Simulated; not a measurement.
# CdPt (P4/mmm): a series of runs

The runs below take CdPt through relaxation of cell and atoms, with r2SCAN.

Everything below comes from runs of the program. Logs are shortened: lines on timing, memory, paths and dates and some standing lists are left out, and cuts for length are marked.

## 1. The structure

The structure is tetragonal, space group P4/mmm (No. 123). The conventional cell has a = 2.985 Å, b = 2.985 Å, c = 3.846 Å, α = 90.00°, β = 90.00°, γ = 90.00°. Pt (site symmetry 4/mmm) is surrounded by 8 Cd at 2.86 Å and 4 Pt at 2.99 Å. Around Cd (site symmetry 4/mmm) lie 8 Pt at 2.86 Å and 4 Cd at 2.99 Å.

The cell comes from a database or a generator and needn't be the stable form of this composition.

## 2. Relaxation of cell and atoms, r2SCAN, target pressure 20 GPa, at which the enthalpy is minimised

The input, input.yaml:

```yaml
crystal:
  lattice:
    - [2.9854558338, 0.0, 0.0]
    - [0.0, 2.9854558338, 0.0]
    - [0.0, 0.0, 3.84605277]
  atoms:
    - { symbol: Pt, position: [0.5, 0.5, 0.5] }
    - { symbol: Cd, position: [0.0, 0.0, 0.0] }
hamiltonian:
  xc: r2scan
  pseudopotentials: { kind: paw }
kpoints:
  mp_grid: { grid: [9, 9, 7] }
scf:
  occupations: { method: fermi_dirac, width: 0.05 }
output:
  forces: true
  stress: true
  eigenvalues: true
relax:
  f_tol: 0.01
  max_steps: 40
  cell: { stress_tol: 0.05, p_target: 20.0 }
```

Potentials or basis: built-in PAW.

Run with:

```bash
dft run input.yaml --threads 2 --pin off --max-ram 5632MiB --backend cpu --events-out ev --progress --plain --runs-dir out
```

The program printed:

```text
Warning: RAYON_NUM_THREADS=2 ignored (pool sized by the plan → 2); use --threads N
Engine: dft, aarch64-unknown-linux-gnu
Pseudopotentials: kind: paw
Pseudopotential: Pt, paw, valence charge 18, recommended cutoff 500 eV (meta_gga), Pt.paw
Pseudopotential: Cd, paw, valence charge 20, recommended cutoff 500 eV (meta_gga), Cd.paw
Functional definition: r2SCAN
  parameter k0 = 0.174
  parameter k1 = 0.065
  parameter a1 = 4.9479
  exchange = r2scan_x(k0 = k0, k1 = k1, a1 = a1)
  correlation = r2scan_c
Crystal: 2 atoms, lattice volume = 34.280 Å³
Basis set: ecut = 500 eV, 863 PW (Γ), exchange–correlation on 96×96×120 points (64 copies of the dense FFT grid, shifted against one another)
Bands: 23, of which v1, the nominal top of the filled ones, is band 19 counted from 1 (18 counted from 0)
Symmetry: 16 space group operations
Space group: P4/mmm (ITA 123), of the structure as read, at distance tolerance 3.2e-5 Å
k-points: 60 of 567
Non-local potential: Pt, projectors of the file, l = 0: 3, l = 1: 2, l = 2: 2, l = 3: 1
Non-local potential: Cd, projectors of the file, l = 0: 3, l = 1: 2, l = 2: 2, l = 3: 1
PAW form: soft (Blöchl's): semilocal exchange-correlation on the pseudo side does not see the compensation charge
PAW frozen core: Pt, regenerated for the run's functional (the file was generated under x = pbe(κ = 0.804, μ = 0.2195149727645171), c = pbe(β = 0.06672455060314922))
PAW frozen core: Cd, regenerated for the run's functional (the file was generated under x = pbe(κ = 0.804, μ = 0.2195149727645171), c = pbe(β = 0.06672455060314922))
PAW one-centre angular grid: Pt, 590 points (default); XC on 160 Gauss nodes
PAW one-centre angular grid: Cd, 590 points (default); XC on 160 Gauss nodes
Initial density: superposition of atomic densities (neutral atoms: chi_scale 0, normalization atom), corrected by the library's trained network
Initial wavefunctions: pseudopotential atomic-orbital guess
Functional: x = r2scan, c = r2scan; τ floored in thin density (d = 2e-4 eV/Å³)
SCF iter   1: F=—  HF=-20805.768421 eV  |F-HF|=—  |Δ(HF+E_count)|=         —  Δρ=1.16e-2  dr2=4.47e-2  dr2_τ=1.77e-2  ethr=1.77e-3  ⟨swp⟩=5.8  Hψ=5438  notcnv=0
preconditioner: auto → Kerker (q_TF=auto, 2.776 Å⁻¹)  [metal: Δε(μ)=0.032 eV  Ē_g=12.488 eV  σ=0.050 eV  W_gap=0.16  n_scr=14 (ndim 8)  ℏωp=29.7 eV  f_vac=0.000  D(μ)=0.76/eV (n_scr^D=2)]
SCF iter   2: F=—  HF=-20805.769980 eV  |F-HF|=—  |Δ(HF+E_count)|=   1.56e-3  Δρ=5.46e-3  dr2=7.22e-3  dr2_τ=1.39e-3  ethr=1.18e-4  ⟨swp⟩=2.0  Hψ=2228  notcnv=0  defer=3
SCF iter   3: F=—  HF=-20805.770393 eV  |F-HF|=—  |Δ(HF+E_count)|=   4.13e-4  Δρ=1.83e-3  dr2=6.77e-4  dr2_τ=6.10e-5  ethr=1.90e-5  ⟨swp⟩=2.0  Hψ=1773  notcnv=0  defer=3
SCF iter   4: F=—  HF=-20805.770632 eV  |F-HF|=—  |Δ(HF+E_count)|=   2.39e-4  Δρ=3.64e-4  dr2=3.53e-5  dr2_τ=3.66e-6  ethr=1.78e-6  ⟨swp⟩=2.1  Hψ=1762  notcnv=0  defer=3
SCF iter   5: F=—  HF=-20805.770666 eV  |F-HF|=—  |Δ(HF+E_count)|=   3.36e-5  Δρ=1.45e-4  dr2=8.23e-6  dr2_τ=3.17e-7  ethr=9.30e-8  ⟨swp⟩=2.1  Hψ=2133  notcnv=0  defer=3
SCF iter   6: F=—  HF=-20805.770672 eV  |F-HF|=—  |Δ(HF+E_count)|=   6.38e-6  Δρ=4.69e-5  dr2=3.98e-7  dr2_τ=5.32e-8  ethr=2.17e-8  ⟨swp⟩=2.0  Hψ=2035  notcnv=0  defer=3
SCF iter   7: F=-20805.770672 eV  HF=-20805.770672 eV  |F-HF|=2.31e-8  |Δ(HF+E_count)|=   4.72e-7  Δρ=1.37e-5  dr2=6.26e-8  dr2_τ=2.79e-9  ethr=2.63e-10  ⟨swp⟩=5.2  Hψ=5648  notcnv=0
SCF 1 converged in 7 iterations: F = -20805.770672 eV  dr2 = 6.26e-8
relax step   1: F+E_penalty+E_count = -20805.77067250 eV  Δ(F+E_penalty+E_count) = +0.000e0 eV  max|allowed force component| = 4.812e-29 eV/Å  Δτ_max = 0.0000 Å  P = -1.152 GPa  Ω = 34.280 Å³  (7 SCF iters, dr2 threshold 1.00e-7 eV, accepted)
Crystal: 2 atoms, lattice volume = 29.527 Å³
Basis set: ecut = 500 eV, 773 PW (Γ), exchange–correlation on 96×96×120 points (64 copies of the dense FFT grid, shifted against one another)
Initial density: handed on by an earlier stage of this run
Initial wavefunctions: those handed on with the density
[... 59 lines left out ...]
Crystal: 2 atoms, lattice volume = 30.872 Å³
iter 1 solved again at ethr=4.26e-9 eV; its pass at ethr=3.10e-3 eV (dr2=1.62e-6 eV) is discarded
SCF iter   1: F=—  HF=-20805.593983 eV  |F-HF|=—  |Δ(HF+E_count)|=         —  Δρ=7.56e-5  dr2=5.16e-7  dr2_τ=6.37e-5  ethr=4.26e-9  ⟨swp⟩=3.0  Hψ=7201  notcnv=0
preconditioner: auto → Kerker (q_TF=auto, 2.824 Å⁻¹)  [metal: Δε(μ)=0.083 eV  Ē_g=13.402 eV  σ=0.050 eV  W_gap=0.39  n_scr=14 (ndim 8)  ℏωp=31.3 eV  f_vac=0.000  D(μ)=0.60/eV (n_scr^D=2)]
SCF iter   2: F=—  HF=-20805.594036 eV  |F-HF|=—  |Δ(HF+E_count)|=   5.31e-5  Δρ=5.82e-5  dr2=5.74e-7  dr2_τ=3.60e-8  ethr=1.36e-9  ⟨swp⟩=2.5  Hψ=2580  notcnv=0
SCF iter   3: F=—  HF=-20805.594036 eV  |F-HF|=—  |Δ(HF+E_count)|=   9.13e-8  Δρ=2.85e-5  dr2=1.35e-7  dr2_τ=1.53e-8  ethr=1.36e-9  ⟨swp⟩=1.9  Hψ=1593  notcnv=0
SCF iter   4: F=-20805.594036 eV  HF=-20805.594036 eV  |F-HF|=1.02e-8  |Δ(HF+E_count)|=   7.24e-8  Δρ=8.82e-6  dr2=1.85e-8  dr2_τ=2.76e-9  ethr=6.13e-11  ⟨swp⟩=3.0  Hψ=5161  notcnv=0
SCF 7 converged in 4 iterations: F = -20805.594036 eV  dr2 = 1.85e-8
relax step   7: F+E_penalty+E_count = -20805.59403598 eV  Δ(F+E_penalty+E_count) = +6.497e-4 eV  max|allowed force component| = 1.893e-29 eV/Å  Δτ_max = 0.0000 Å  P = +20.000 GPa  Ω = 30.872 Å³  energy of the carried Pulay correction = +3.359e-6 eV  (4 SCF iters, dr2 threshold 2.33e-8 eV, accepted)
iter 1 solved again at ethr=2.15e-9 eV; its pass at ethr=3.10e-3 eV (dr2=8.18e-7 eV) is discarded
SCF iter   1: F=—  HF=-20805.594021 eV  |F-HF|=—  |Δ(HF+E_count)|=         —  Δρ=5.53e-5  dr2=3.42e-8  dr2_τ=5.90e-9  ethr=2.15e-9  ⟨swp⟩=4.1  Hψ=9992  notcnv=0
preconditioner: auto → Kerker (q_TF=auto, 2.824 Å⁻¹)  [metal: Δε(μ)=0.085 eV  Ē_g=13.401 eV  σ=0.050 eV  W_gap=0.40  n_scr=14 (ndim 8)  ℏωp=31.3 eV  f_vac=0.000  D(μ)=0.60/eV (n_scr^D=2)]
SCF iter   2: F=—  HF=-20805.594025 eV  |F-HF|=—  |Δ(HF+E_count)|=   4.43e-6  Δρ=2.83e-5  dr2=1.19e-8  dr2_τ=8.94e-8  ethr=9.00e-11  ⟨swp⟩=2.0  Hψ=1961  notcnv=0
SCF iter   3: F=—  HF=-20805.594027 eV  |F-HF|=—  |Δ(HF+E_count)|=   1.66e-6  Δρ=2.16e-6  dr2=1.46e-9  dr2_τ=1.03e-10  ethr=3.14e-11  ⟨swp⟩=2.0  Hψ=2047  notcnv=0
SCF iter   4: F=—  HF=-20805.594027 eV  |F-HF|=—  |Δ(HF+E_count)|=  3.93e-10  Δρ=1.04e-6  dr2=2.79e-10  dr2_τ=8.71e-11  ethr=3.85e-12  ⟨swp⟩=2.0  Hψ=2023  notcnv=0
SCF iter   5: F=—  HF=-20805.594027 eV  |F-HF|=—  |Δ(HF+E_count)|=   1.35e-9  Δρ=2.20e-7  dr2=2.55e-11  dr2_τ=1.16e-12  ethr=1.00e-12  ⟨swp⟩=2.0  Hψ=1975  notcnv=0
SCF iter   6: F=-20805.594027 eV  HF=-20805.594027 eV  |F-HF|=0.00e0  |Δ(HF+E_count)|=  7.28e-12  Δρ=5.18e-8  dr2=4.59e-13  dr2_τ=1.20e-13  ethr=1.00e-12  ⟨swp⟩=5.1  Hψ=5648  notcnv=0
SCF 8 converged in 6 iterations: F = -20805.594027 eV  dr2 = 4.59e-13
relax step   8: F+E_penalty+E_count = -20805.59402714 eV  Δ(F+E_penalty+E_count) = +8.841e-6 eV  max|allowed force component| = 1.026e-29 eV/Å  Δτ_max = 0.0000 Å  P = +20.000 GPa  Ω = 30.872 Å³  stress off target by 1.96e-3 GPa  SCF on the basis re-selected at this cell (its energy is not comparable with the rows above)  (6 SCF iters)
basis re-selected at this cell: Δ(F+E_penalty+E_count) = +8.841e-6 eV, ΔP = +0.000 GPa vs the last step (what re-selecting the basis moved, of the pressure what is left beyond the Pulay correction that the steps carried, after the strain that the cell walked since its last selection, with what the two solves' SCF thresholds leave and, on support functions, any second-order correction that the steps lacked; it is no measure of the basis error at this ecutwfc). This SCF's stress stands 1.96e-3 GPa from its target on what of the cell is left free (relax.cell.stress_tol is 5.00e-2 GPa) and its largest allowed force component is 1.03e-29 eV/Å (relax.f_tol is 1.00e-2 eV/Å): within both
SCF converged after 6 iterations
Free energy (F): -20805.594027 eV
Harris-Foulkes:  -20805.594027 eV  (|F-HF|=0.00e0)
Internal energy: -20805.589042 eV  (E = F + TS)
E sigma→0 (E₀):  -20805.591534 eV
Entropy (-TS):   -0.004985 eV (-2.493 meV/atom)
Fermi energy:    21.779551 eV
--- Per-component energies (eV) ---
  E_band       = -437.093585
  E_kinetic    = 1150.780705
  E_local      = -3874.819261  (includes V_loc(G=0)·N_el)
  E_nonlocal   = 236.129322
  E_hartree    = 1728.920940
  E_xc         = -422.243396
  E_vxc        = -589.006974  (∫ρ·V_xc dr)
  E_paw        = -13585.167687  (= ΣΔE_a)
  E_vpaw       = -857.240958  (= ΣTr[D̂ρ^β])
  E_aug_tail   = 0.000152  (compensation charges beyond the density's cutoff)
  E_vtau       = 39.221593  (kinetic-family band-sum trace: ∫τ·v_τ [+ j·A + Jᵃ·Aᵃ] dr)
  E_ewald      = -6038.393551
  E_core_change = -0.796265  (= ΣΔE_core)
  E_smearing   = -0.004985  (= −TS)
  E_closure    = 0.000000  (closes the sum)
  Σ components = -20805.594027   (vs F -20805.594027, Δ=0.00e0)
--- Forces (eV/Å), atoms counted from 1 ---
  atom   1  Pt     0.00000000     0.00000000     0.00000000
  atom   2  Cd    -0.00000000    -0.00000000     0.00000000
  max |Σ_I F_I| component: 1.81e-29 eV/Å
--- Stress (GPa, compression-positive) ---
       20.001645      -0.000000       0.000000
       -0.000000      20.001645       0.000000
        0.000000       0.000000      19.998037
  P = ⅓ Tr σ = 20.0004 GPa (200.004 kbar)
--- Band table (eV; the first three rows and the last of 60) ---
  k-point 0: bands = ["-83.8318", "-78.3251", "-43.9783", "-43.9783", "-43.9414", "-32.0363", "-31.9052", "-31.9052", "11.1702", "11.3934", "11.6478", "12.7847", "12.7847", "13.1934", "17.1086", "17.8106", "20.2316", "20.2316", "20.7648", "23.7607", "30.7724", "31.1624", "31.1624"]
  k-point 1: bands = ["-83.8317", "-78.3251", "-43.9783", "-43.9783", "-43.9416", "-32.0385", "-31.9052", "-31.9052", "11.4244", "11.4284", "11.7741", "12.8099", "12.8099", "13.2026", "17.0350", "17.6705", "20.0383", "20.0383", "20.7410", "22.4310", "31.7680", "31.7680", "32.5612"]
  k-point 2: bands = ["-83.8316", "-78.3251", "-43.9781", "-43.9781", "-43.9419", "-32.0434", "-31.9054", "-31.9054", "11.5097", "11.7949", "12.4603", "12.8690", "12.8690", "13.2233", "16.8678", "17.1204", "19.6347", "19.6347", "20.3783", "20.6874", "33.3976", "33.3976", "35.9419"]
  k-point 59: bands = ["-83.8246", "-78.3111", "-44.0283", "-44.0282", "-43.9329", "-32.0637", "-32.0636", "-32.0138", "11.7211", "12.1265", "12.1564", "13.1645", "13.6383", "16.2761", "16.7173", "16.9374", "19.9034", "21.6733", "25.3405", "26.6316", "27.2720", "27.7718", "29.1541"]
--- Relaxed structure (6 steps of the walk, 6 accepted, 2 SCFs on fresh bases) ---
  F+E_penalty+E_count = -20805.59402714 eV   max|allowed force component| = 1.026e-29 eV/Å   (the final SCF, on the basis selected at the relaxed cell)
  cell:  # Å, volume = 30.8719 Å³
    - [2.885976412598444, -4.535614799389486e-34, 0.0]
    - [-4.535614799389486e-34, 2.885976412598444, 0.0]
    - [0.0, 0.0, 3.706619348663698]
  atoms:
    - { symbol: Pt, position: [0.5, 0.5, 0.49999999999999994] }
    - { symbol: Cd, position: [2.519938081176326e-36, 7.874806503676018e-36, 0.0] }
```

Wall time 28 s (2 threads of Arm Neoverse V1, shared host); peak memory 0.43 GiB.

What came out:

```
Free energy                                            : -20805.5940 eV
Relaxed volume                                         : 15.44 Å³/atom
Relaxed cell                                           : a = 2.886 Å, b = 2.886 Å, c = 3.707 Å, α = 90.00°, β = 90.00°, γ = 90.00°
Space group after relaxing (to 0.05 Å)                 : P4/mmm (No. 123)
Energy change on relaxing (the enthalpy is what falls) : +88.3 meV/atom
Ionic steps                                            : 8
Pressure after relaxing                                : 20.0 GPa
Band gap on the k mesh                                 : none (metal or under the smearing width)
```

The path:
```tsv
step	energy change (eV)	largest force (eV/Å)	volume (Å³)
1	0.0000	0.0000	34.28
2	0.3937	0.0000	29.53
3	0.1408	0.0000	31.16
4	0.1734	0.0000	30.88
5	0.1741	0.0000	30.88
6	0.1760	0.0000	30.88
7	0.1766	0.0000	30.87
8	0.1766	0.0000	30.87
```

Final structure:
```
CELL_PARAMETERS angstrom
2.88598 0.00000 0.00000
0.00000 2.88598 0.00000
0.00000 0.00000 3.70662
ATOMIC_POSITIONS crystal
Pt 0.50000 0.50000 0.50000
Cd 0.00000 0.00000 0.00000
```

Caveat: the plane-wave basis is chosen anew once the cell has moved, so the energies of steps on either side of that aren't comparable; the PAW data sets come from PBE, with cores solved anew for the run's functional, which leaves a small shift of forces and pressure. The run has no spin-orbit coupling, so splittings on Pt are missing.

## 3. Relaxation of cell and atoms, r2SCAN, target pressure 30 GPa, at which the enthalpy is minimised

Edit input.yaml of step 2 so:

```diff
@@ -22,2 +22,2 @@
   max_steps: 40
-  cell: { stress_tol: 0.05, p_target: 20.0 }
+  cell: { stress_tol: 0.05, p_target: 30.0 }
```

Potentials or basis: built-in PAW.

Run with:

```bash
dft run input.yaml --threads 2 --pin off --max-ram 5632MiB --backend cpu --events-out ev --progress --plain --runs-dir out
```

It took 24 s on 2 threads of Arm Neoverse V1, shared host; peak memory 0.43 GiB.

Results (log left out):

| Quantity | Value |
| --- | --- |
| Free energy | -20805.4272 eV |
| Relaxed volume | 14.90 Å³/atom |
| Relaxed cell | a = 2.850 Å, b = 2.850 Å, c = 3.669 Å, α = 90.00°, β = 90.00°, γ = 90.00° |
| Space group after relaxing (to 0.05 Å) | P4/mmm (No. 123) |
| Energy change on relaxing (the enthalpy is what falls) | +171.7 meV/atom |
| Ionic steps | 7 |
| Pressure after relaxing | 30.0 GPa |
| Band gap on the k mesh | none (metal or under the smearing width) |

Step by step:
```tsv
step	energy change (eV)	largest force (eV/Å)	volume (Å³)
1	0.0000	0.0000	34.28
2	0.4001	0.0000	29.50
3	0.3243	0.0000	29.89
4	0.3397	0.0000	29.80
5	0.3420	0.0000	29.80
6	0.3435	0.0000	29.80
7	0.3435	0.0000	29.80
```

Final structure:
```yaml
crystal:
  lattice:
    - [2.84980, 0.00000, 0.00000]
    - [0.00000, 2.84980, 0.00000]
    - [0.00000, 0.00000, 3.66878]
  atoms:
    - { symbol: Pt, position: [0.50000, 0.50000, 0.50000] }
    - { symbol: Cd, position: [0.00000, 0.00000, 0.00000] }
```

Levels at points of the mesh, in eV from the Fermi level:
| k point | band 16 | band 17 | band 18 | band 19 | band 20 | band 21 | band 22 | band 23 |
| --- | --- | --- | --- | --- | --- | --- | --- | --- |
| (0.00, 0.00, 0.00) | -4.13 | -1.59 | -1.59 | -1.04 | 1.91 | 9.34 | 9.53 | 9.53 |

Caveat: the plane-wave basis is chosen anew once the cell has moved, so the energies of steps on either side of that aren't comparable; the PAW data sets come from PBE, with cores solved anew for the run's functional, which leaves a small shift of forces and pressure.
